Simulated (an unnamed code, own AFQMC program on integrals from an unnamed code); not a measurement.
# GeNH (singlet): quantum Monte Carlo beside coupled cluster at distance Ge1–N2 = 1.280 Å, cc-pVDZ, part 2 of 2

unnamed code, Gaussian basis, and an in-house AFQMC program on its integrals; all values are calculated; cc-pVDZ, frozen cores. The steps go on from the part before.

**9. CCSDT(Q) on RHF**

in.yaml reads:

```yaml
crystal:
  periodic: [false, false, false]
  atoms:
    - {symbol: Ge, position_ang: [0.000000, 0.000000, -0.079908]}
    - {symbol: N, position_ang: [0.000000, 0.000000, -1.359908]}
    - {symbol: H, position_ang: [0.000000, 0.000000, 1.439815]}
basis:
  gaussian: {orbitals: cc-pVDZ}
magnetization: {spin_polarized: false}
correlation: {method: ccsdt_q, electrons: outside_noble_gas}
```

On the command line:

```console
$ dft run in.yaml --threads 1 --pin off --events-out ev --progress --plain --max-ram 1382MiB
```

What it wrote, cut to the lines that bear on the results:

```text
Functional definition: HF
  name "HF"
  cite "Fock, Z. Phys. 61, 126 (1930) doi:10.1007/BF01340294"
  parent pbe
[...]
873 factors; integrals over basis functions are off by at most 2.4e-7 eV
[...]
mean field -57959.83601617 eV, -2129.9846870063 hartree, gradient 1.7e-6 eV, S^2 0.000000; 0 other end points of the search recorded, 0 dependent functions left out
15 core orbitals not correlated: weight in the atoms' cores, before any rotation towards them, 0.966 or more for the frozen orbitals, at most 0.028 for the correlated occupied ones
reference -57959.83601617 eV, -2129.9846870063 hartree; 5, 5 occupied and 26, 26 virtual orbitals, 873 factors
second order -6.99389878 eV of doubles, -0.00000000 eV of singles
cycle   1  -6.74563723 eV  change    2.5e-1 eV  update   1.4e-1
[...]
cycle  15  -7.51673376 eV  change   -1.1e-6 eV  update   8.9e-7
perturbative correction -0.04388864 eV, -0.0016128778 hartree
Total energy: -57967.39663857 eV, -2130.2625347547 hartree
```

It took 3.5 s on 1 thread of Intel Xeon Platinum 8259CL at 2.50GHz (Skylake/Cascade Lake), shared host.

From the report: correlation -7.5606 eV; T1 0.025; largest double amplitude 0.09.

**10. Phaseless AFQMC, single-determinant trial on RHF**

It reads the integrals that the CCSD(T) run on this determinant wrote.

On the command line:

```console
$ afqmc ham --method phaseless --trial hf --walkers 200 --populations 1 --least-time 40 --time-step 0.005 --steps-per-block 20 --equilibration-blocks 112 --max-blocks 600 --target-error 0.00114 --factor-cut 1e-05 --seed 5852 --taylor-order 6
```

What it wrote:

```text
orbitals 31  electrons 5 5  factors 245 of 514
reference energy -2129.98468572 Eh
CCSD correlation -0.26378003 Eh in 11 cycles, weight of the determinant in the CISD state 0.8745
energy of the start -2129.984686 Eh
 block  time / (1/Eh)  mean weight  energy / Eh
     1     0.100  1.0016  -2130.047229
     2     0.200  1.0002  -2130.087043
     3     0.300  1.0010  -2130.113664
     4     0.400  1.0005  -2130.144058
     5     0.500  1.0024  -2130.180696
     6     0.600  1.0008  -2130.196233
     7     0.700  1.0011  -2130.194188
     8     0.800  1.0000  -2130.203730
     9     0.900  1.0010  -2130.211786
    10     1.000  1.0008  -2130.227864
    18     1.800  0.9993  -2130.261919
    35     3.500  1.0005  -2130.235076
    52     5.200  0.9992  -2130.281420
    69     6.900  0.9989  -2130.232289
    86     8.600  0.9979  -2130.281703
   103    10.300  0.9987  -2130.228781
   120    12.000  0.9994  -2130.239048
   137    13.700  0.9993  -2130.235688
   154    15.400  0.9997  -2130.264340
   171    17.100  1.0009  -2130.249345
   188    18.800  0.9990  -2130.276402
   205    20.500  0.9996  -2130.264434
   222    22.200  1.0012  -2130.244853
   239    23.900  0.9998  -2130.254720
   256    25.600  0.9972  -2130.370368
   273    27.300  0.9997  -2130.314203
   290    29.000  0.9995  -2130.259643
   307    30.700  1.0010  -2130.251036
   324    32.400  0.9995  -2130.267995
   341    34.100  1.0005  -2130.267674
   358    35.800  1.0009  -2130.278798
   375    37.500  1.0009  -2130.280902
   392    39.200  0.9984  -2130.251189
   409    40.900  1.0014  -2130.254921
   426    42.600  0.9996  -2130.268319
   443    44.300  0.9994  -2130.303069
   460    46.000  1.0002  -2130.292734
   477    47.700  1.0001  -2130.229878
   494    49.400  1.0004  -2130.286459
   511    51.100  1.0003  -2130.255068
   528    52.800  0.9998  -2130.273919
   545    54.500  1.0005  -2130.231709
   562    56.200  0.9993  -2130.269427
   579    57.900  1.0007  -2130.261239
   596    59.600  1.0011  -2130.266008
   613    61.300  0.9991  -2130.287807
   630    63.000  0.9986  -2130.262407
   647    64.700  0.9990  -2130.229972
   664    66.400  0.9993  -2130.270687
   681    68.100  1.0012  -2130.250359
   698    69.800  1.0009  -2130.337985
blocks merged  error / Eh  count
     1  0.001101  600
     2  0.001490  300
     4  0.001978  150
     8  0.002524  75
    16  0.003158  37
    32  0.003372  18
    64  0.003117  9
energy -2130.266997 +/- 0.003372 Eh
```

Hardware: 1 thread of Intel Xeon Platinum 8259CL at 2.50GHz (Skylake/Cascade Lake), shared host.

Energy -57967.5180 ± 0.0918 eV. Caveats: constraint bias not in the error; error above the target.

**11. Free-projection AFQMC, CISD trial on RHF**

It reads the integrals that the CCSD(T) run on this determinant wrote.

On the command line:

```console
$ afqmc ham --method free --trial cisd --walkers 100 --time-step 0.03 --max-blocks 80 --target-error 0.00038 --factor-cut 1e-05 --seed 8521 --times 0,0.21,0.42,0.81,1.2,1.8,2.4,3 --taylor-order 8
```

What it wrote:

```text
orbitals 31  electrons 5 5  factors 245 of 514
reference energy -2129.98468572 Eh
CCSD correlation -0.26378003 Eh in 11 cycles, weight of the determinant in the CISD state 0.8745
repeat  energy at the last time / Eh  error
    10  -2130.264974  0.002464
    20  -2130.266036  0.001816
    30  -2130.265008  0.001313
    40  -2130.264184  0.001111
    50  -2130.264095  0.000901
    60  -2130.263868  0.000793
    70  -2130.263598  0.000731
    80  -2130.264137  0.000704
time / (1/Eh)  energy / Eh  error  mean overlap
  0.00  -2130.249171  0.000948  1.1447
  0.21  -2130.254943  0.000637  1.1454
  0.42  -2130.257777  0.000533  1.1411
  0.81  -2130.260382  0.000457  1.1285
  1.20  -2130.260707  0.000496  1.1419
  1.80  -2130.262005  0.000590  1.1287
  2.40  -2130.262011  0.000649  1.1399
  3.00  -2130.264137  0.000704  1.1142
energy -2130.264137 +/- 0.000704 Eh
```

Energy -57967.4402 ± 0.0191 eV. The run doesn't count as converged. Caveats: remainder of the start not in the error; start not forgotten; error above the target.

**12. Phaseless AFQMC, CISD trial on RHF (settings varied)**

It reads the integrals that the CCSD(T) run on this determinant wrote.

On the command line:

```console
$ afqmc ham --method phaseless --trial cisd --walkers 80 --populations 1 --least-time 40 --time-step 0.005 --steps-per-block 25 --equilibration-blocks 80 --max-blocks 160 --target-error 0.00076 --factor-cut 1e-05 --seed 4756 --taylor-order 4
```

What it wrote:

```text
orbitals 31  electrons 5 5  factors 245 of 514
reference energy -2129.98468572 Eh
CCSD correlation -0.26378003 Eh in 11 cycles, weight of the determinant in the CISD state 0.8745
energy of the start -2130.248466 Eh
 block  time / (1/Eh)  mean weight  energy / Eh
     1     0.125  0.9990  -2130.245484
     2     0.250  1.0008  -2130.245010
     3     0.375  1.0007  -2130.247827
     4     0.500  0.9997  -2130.247073
     5     0.625  0.9999  -2130.251018
     6     0.750  0.9998  -2130.249008
     7     0.875  1.0026  -2130.251466
     8     1.000  1.0004  -2130.252021
     9     1.125  1.0003  -2130.254683
    10     1.250  0.9977  -2130.252364
    13     1.625  1.0002  -2130.256755
    19     2.375  1.0001  -2130.252799
    25     3.125  0.9984  -2130.275361
    31     3.875  0.9983  -2130.260585
    37     4.625  0.9977  -2130.261809
    43     5.375  0.9998  -2130.258650
    49     6.125  0.9999  -2130.263678
    55     6.875  0.9984  -2130.261871
    61     7.625  0.9986  -2130.267501
    67     8.375  1.0019  -2130.289887
    73     9.125  0.9981  -2130.265519
    79     9.875  0.9996  -2130.251881
    85    10.625  1.0017  -2130.265018
    91    11.375  0.9993  -2130.259630
    97    12.125  1.0015  -2130.262747
   103    12.875  1.0009  -2130.252046
   109    13.625  1.0009  -2130.260362
   115    14.375  1.0015  -2130.257473
   121    15.125  0.9991  -2130.257012
   127    15.875  1.0008  -2130.276398
   133    16.625  1.0011  -2130.267859
   139    17.375  1.0000  -2130.267124
   145    18.125  1.0006  -2130.259727
   151    18.875  1.0016  -2130.261449
   157    19.625  1.0008  -2130.251647
   163    20.375  0.9991  -2130.270162
   169    21.125  1.0003  -2130.272889
   175    21.875  1.0013  -2130.290728
   181    22.625  0.9983  -2130.263905
   187    23.375  1.0004  -2130.263536
   193    24.125  1.0006  -2130.275477
   199    24.875  0.9993  -2130.275793
   205    25.625  1.0001  -2130.267475
   211    26.375  0.9999  -2130.258285
   217    27.125  0.9990  -2130.256337
   223    27.875  1.0002  -2130.268594
   229    28.625  1.0001  -2130.258126
   235    29.375  0.9994  -2130.259226
blocks merged  error / Eh  count
     1  0.000608  160
     2  0.000808  80
     4  0.001069  40
     8  0.001296  20
    16  0.001563  10
energy -2130.263245 +/- 0.001296 Eh
```

Hardware: 1 thread of Intel Xeon Platinum 8259CL at 2.50GHz (Skylake/Cascade Lake), shared host.

Energy -57967.4160 ± 0.0353 eV. The run doesn't count as converged. Caveats: constraint bias not in the error; error not settled; error above the target. The error still grows with block length (0.0291 to 0.0425 eV), so the bar may be too small.

**13. Free-projection AFQMC, first-order trial on RHF (settings varied)**

It reads the integrals that the CCSD(T) run on this determinant wrote.

On the command line:

```console
$ afqmc ham --method free --trial mp1 --walkers 200 --time-step 0.08 --max-blocks 30 --target-error 0.00076 --factor-cut 1e-05 --seed 8947 --times 0.0,0.16,0.4,0.8,1.2 --taylor-order 4
```

What it wrote:

```text
orbitals 31  electrons 5 5  factors 245 of 514
reference energy -2129.98468572 Eh
CCSD correlation -0.26378003 Eh in 11 cycles, weight of the determinant in the CISD state 0.8745
repeat  energy at the last time / Eh  error
    10  -2130.261720  0.001040
    20  -2130.261205  0.000593
    30  -2130.261117  0.000502
time / (1/Eh)  energy / Eh  error  mean overlap
  0.00  -2130.248046  0.000670  1.1203
  0.16  -2130.253573  0.000430  1.1181
  0.40  -2130.256842  0.000443  1.1193
  0.80  -2130.259724  0.000524  1.1013
  1.20  -2130.261117  0.000502  1.0991
energy -2130.261117 +/- 0.000502 Eh
```

Energy -57967.3581 ± 0.0137 eV. The run doesn't count as converged. Caveats: remainder of the start not in the error; start not forgotten.

**14. UHF**

in.yaml, as its differences from that of step 9:

```diff
@@ -8,3 +8,4 @@
   gaussian: {orbitals: cc-pVDZ}
-magnetization: {spin_polarized: false}
-correlation: {method: ccsdt_q, electrons: outside_noble_gas}
+magnetization: {spin_polarized: true, initial_magnetization: 0}
+hamiltonian: {xc: hf}
+output: {orbitals: {seedname: orbitals}}
```

On the command line:

```console
$ dft run in.yaml --threads 1 --pin off --events-out ev --progress --plain --max-ram 1382MiB
```

What it wrote:

```text
Functional definition: HF
  name "HF"
  cite "Fock, Z. Phys. 61, 126 (1930) doi:10.1007/BF01340294"
  parent pbe
  exchange = exact_x
  correlation = 0
514 factors; integrals over basis functions are off by at most 1.0e-3 eV
mean field evaluation 1: about -57953.1545 eV, gradient 3.7e1 eV
mean field evaluation 2: about -57953.1625 eV, gradient 3.7e1 eV
mean field evaluation 4: about -57959.7405 eV, gradient 2.7e0 eV
mean field evaluation 8: about -57959.8357 eV, gradient 1.1e-1 eV
mean field evaluation 16: about -57959.3298 eV, gradient 2.6e0 eV
mean field evaluation 32: about -57954.2143 eV, gradient 1.1e1 eV
mean field -57959.83598121 eV, -2129.9846857217 hartree, gradient 1.4e-5 eV, S^2 0.000000; 0 other end points of the search recorded, 0 dependent functions left out
reference -57959.83598121 eV, -2129.9846857217 hartree; 20, 20 occupied and 26, 26 virtual orbitals, 514 factors
Total energy: -57959.83598121 eV, -2129.9846857217 hartree
```

Run time: 1 s. Hardware: 1 thread of Intel Xeon Platinum 8259CL at 2.50GHz (Skylake/Cascade Lake), shared host.

From the report: ⟨S²⟩ of the determinant 0.000 (pure singlet: 0.00).

**15. All levels side by side**

On the RHF determinant, counted from CCSDT(Q) (a yardstick, not exact):

```csv
level,energy (eV),from CCSDT(Q) (meV),statistical error (meV)
HF,-57959.8360,+7560.7,
MP2,-57966.8299,+566.8,
CCSD,-57967.0138,+382.8,
CCSD(T),-57967.3398,+56.8,
CCSDT(Q),-57967.3966,0.0,
"Phaseless AFQMC, single-determinant trial, step 0.005, 200 walkers",-57967.5180,-121.4,91.8
```

The functionals' totals stand on their own zeros and serve differences with other points: PBE -58003.674 eV; r2SCAN -58012.763 eV; PBE0 -58004.896 eV; B3LYP -58015.040 eV; wB97M-V -58010.173 eV; B2PLYP -58001.028 eV.

**16. Summary of results**

This closing draws on all 2 parts.

| quantity | value |
| --- | --- |
| CCSD(T) on RHF from CCSDT(Q) | +56.8 meV |
| Phaseless AFQMC, single-determinant trial on RHF from CCSDT(Q) | -121.4 ± 91.8 meV |

Error bars are statistical and leave out the constraint, the time step and what remains of the start.
